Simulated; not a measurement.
**CH₅BIIn: reading failed and doubtful runs**

Aim: try 3 inputs for CH₅BIIn as typed, read how each ends, and find what has to change.

The runs use an electronic-structure code, Gaussian basis; the settings change from run to run.

## Step 1: The molecule

The geometry comes from an earlier relaxation with PBE0-D4 in a triple-zeta def2 set; it is a stationary point, not always the lowest conformer. In, I take a core potential in def2 sets; no spin-orbit term is included.

9 atoms, charge 0, spin multiplicity 1.

Atoms are counted from 1 here; the program's logs count them from 0.

Bond lengths: B1–C2 1.550 Å, B1–H5 1.199 Å, B1–H6 1.197 Å, C2–In3 2.172 Å, C2–I4 2.222 Å, C2–H7 1.089 Å, In3–H8 1.719 Å, In3–H9 1.715 Å. Angles: C2–B1–H5 120.1°, C2–B1–H6 119.6°, H5–B1–H6 120.2°, B1–C2–In3 123.5°, B1–C2–I4 81.3°, B1–C2–H7 117.8°, In3–C2–I4 96.2°, In3–C2–H7 117.8°, I4–C2–H7 102.5°, C2–In3–H8 117.4°, C2–In3–H9 115.7°, H8–In3–H9 126.8°.

## Step 2: Input 1

Input file in.yaml:

```yaml
crystal:
  periodic: [false, false, false]
  atoms:
    - {symbol: B, position_ang: [-0.269609, 1.380536, -0.649761]}
    - {symbol: C, position_ang: [0.448189, 0.013734, -0.522839]}
    - {symbol: In, position_ang: [0.411832, -1.160228, 1.296667]}
    - {symbol: D, position_ang: [-1.529445, -0.651269, -1.284609]}
    - {symbol: H, position_ang: [-0.068757, 2.036019, -1.693737]}
    - {symbol: H, position_ang: [-0.900222, 1.834871, 0.304214]}
    - {symbol: H, position_ang: [1.098392, -0.276603, -1.317794]}
    - {symbol: H, position_ang: [1.193459, -2.724143, 1.285013]}
    - {symbol: H, position_ang: [-0.412003, -0.477976, 2.631947]}
basis:
  gaussian: {orbitals: def2-mTZVP}
total_charge: -1
magnetization: {spin_polarized: true, initial_magnetization: 1}
hamiltonian: {xc: {name: LC-wPBE}, pseudopotentials: {relativity: scalar}}
scf: {lower_state_search: light}
output: {forces: true}
```

Launch:

```
dft run in.yaml --threads 4 --pin off --events-out ev --progress --plain --max-ram 10444MiB
```

What it wrote:

```text
Error: YAML parse error: error: line 7 column 16: `D` is not an element symbol (H … Og, case-exact)
 --> <input>:7:16
  |
5 |     - {symbol: C, position_ang: [0.448189, 0.013734, -0.522839]}
6 |     - {symbol: In, position_ang: [0.411832, -1.160228, 1.296667]}
7 |     - {symbol: D, position_ang: [-1.529445, -0.651269, -1.284609]}
  |                ^ `D` is not an element symbol (H … Og, case-exact)
8 |     - {symbol: H, position_ang: [-0.068757, 2.036019, -1.693737]}
9 |     - {symbol: H, position_ang: [-0.900222, 1.834871, 0.304214]}
  |
```

Wall time 0.05 s (4 threads of AMD EPYC 7B13, shared host).

Diagnosis: Refused before any calculation. An element symbol is wrong. It also asks for charge -1 and multiplicity 2, another species or state than the molecule above. Its coordinates are also moved off the relaxed structure (shortest distance 1.07 Å, against 1.09 Å), and have to be restored too. Cure: correct the symbol, and set charge and spin to those of the species named.

## Step 3: Input 2

Input file in.yaml:

```yaml
crystal:
  periodic: [false, false, false]
  atoms:
    - {symbol: B, position_ang: [-0.213218, 1.420393, -0.707607]}
    - {symbol: C, position_ang: [0.459461, 0.020929, -0.517029]}
    - {symbol: In, position_ang: [0.410164, -1.129239, 1.318687]}
    - {symbol: I, position_ang: [-1.482371, -0.687479, -1.298792]}
    - {symbol: H, position_ang: [-0.048776, 2.020619, -1.712160]}
    - {symbol: H, position_ang: [-0.843793, 1.856497, 0.279173]}
    - {symbol: H, position_ang: [1.152764, -0.290355, -1.301486]}
    - {symbol: H, position_ang: [1.175374, -2.643261, 1.297892]}
    - {symbol: H, position_ang: [-0.506863, -0.457781, 2.611837]}
basis:
  gaussian: {orbitals: def2-TZVP}
hamiltonian: {xc: {name: HF}}
correlation: {method: mp2, frozen_orbitals: {B: 0}}
scf: {lower_state_search: off}
output: {forces: true}
```

Launched as before.

What it wrote:

```text
Functional definition: HF
  name "HF"
  cite "Fock, Z. Phys. 61, 126 (1930) doi:10.1007/BF01340294"
  parent pbe
  exchange = exact_x
  correlation = 0
these checks for a lower state are left out or cut short: starts, cluster_reference, orbital_swaps, neighbouring_geometries, increment
Error: "frozen_orbitals" has no count for C
```

Wall time 0.1 s (4 threads of AMD EPYC 7B13, shared host).

**Diagnosis.** Refused before any calculation. Frozen orbitals are typed for one element alone, and the program wants a count for each. Its coordinates are also moved off the relaxed structure (shortest distance 1.09 Å, against 1.09 Å), and have to be restored too. Cure: leave frozen_orbitals out, or give every element a count that its core really has.

## Step 4: Input 3

Input file in.yaml:

```yaml
crystal:
  periodic: [false, false, false]
  atoms:
    - {symbol: B, position_ang: [-0.205077, 1.341834, -0.616437]}
    - {symbol: C, position_ang: [0.491363, -0.091235, -0.485054]}
    - {symbol: In, position_ang: [0.376587, -1.232576, 1.295860]}
    - {symbol: I, position_ang: [-1.470811, -0.798267, -1.327546]}
    - {symbol: H, position_ang: [-0.050084, 2.125248, -1.611659]}
    - {symbol: H, position_ang: [-0.854588, 1.704506, 0.196826]}
    - {symbol: H, position_ang: [1.072622, -0.301994, -1.419925]}
    - {symbol: H, position_ang: [1.151959, -2.829398, 1.312445]}
    - {symbol: H, position_ang: [-0.423365, -0.386739, 2.666160]}
basis:
  gaussian: {orbitals: def2-SVPD}
hamiltonian: {xc: {name: HF}}
correlation: {active_space: {window: {electrons: 3, orbitals: 2}}}
output: {forces: true}
```

The command is unchanged.

What it wrote:

```text
Functional definition: HF
  name "HF"
  cite "Fock, Z. Phys. 61, 126 (1930) doi:10.1007/BF01340294"
  parent pbe
  exchange = exact_x
  correlation = 0
1665 factors; integrals over basis functions are off by at most 1.0e-3 eV
mean field evaluation 1: about -14997.1611 eV, gradient 2.0e1 eV
mean field evaluation 2: about -14997.3261 eV, gradient 2.0e1 eV
mean field evaluation 4: about -14998.9519 eV, gradient 3.5e0 eV
mean field evaluation 8: about -14999.0005 eV, gradient 1.6e-1 eV
mean field -14999.00074827 eV, -551.2031108112 hartree, gradient 2.9e-6 eV, S^2 0.000000; 0 other end points of the search recorded, 0 dependent functions left out
reference -14999.00074827 eV, -551.2031108112 hartree; 31, 31 occupied and 116, 116 virtual orbitals, 1665 factors
Error: 3 electrons in 2 orbitals form no window around the highest filled level of the reference
```

It took 1.6 s on 4 threads of AMD EPYC 7B13, shared host; peak memory 0.44 GiB.

What is wrong: It ended in an error. The active space doesn't fit the electrons. Its coordinates are also moved off the relaxed structure (shortest distance 1.10 Å, against 1.09 Å), and have to be restored too. Cure: choose a window whose electrons and orbitals fit the reference.

## Step 5: How the tries ended

```
input               level                ended                                                                                    cause    time
    1  LC-wPBE/def2-mTZVP              refused                                                               an element symbol is wrong  0.05 s
    2       MP2/def2-TZVP              refused  frozen orbitals are typed for one element alone, and the program wants a count for each   0.1 s
    3        HF/def2-SVPD  stopped by an error                                               the active space doesn't fit the electrons   1.6 s
```

In words: 2 refused, 1 stopped by an error. A refusal costs next to no computing time.
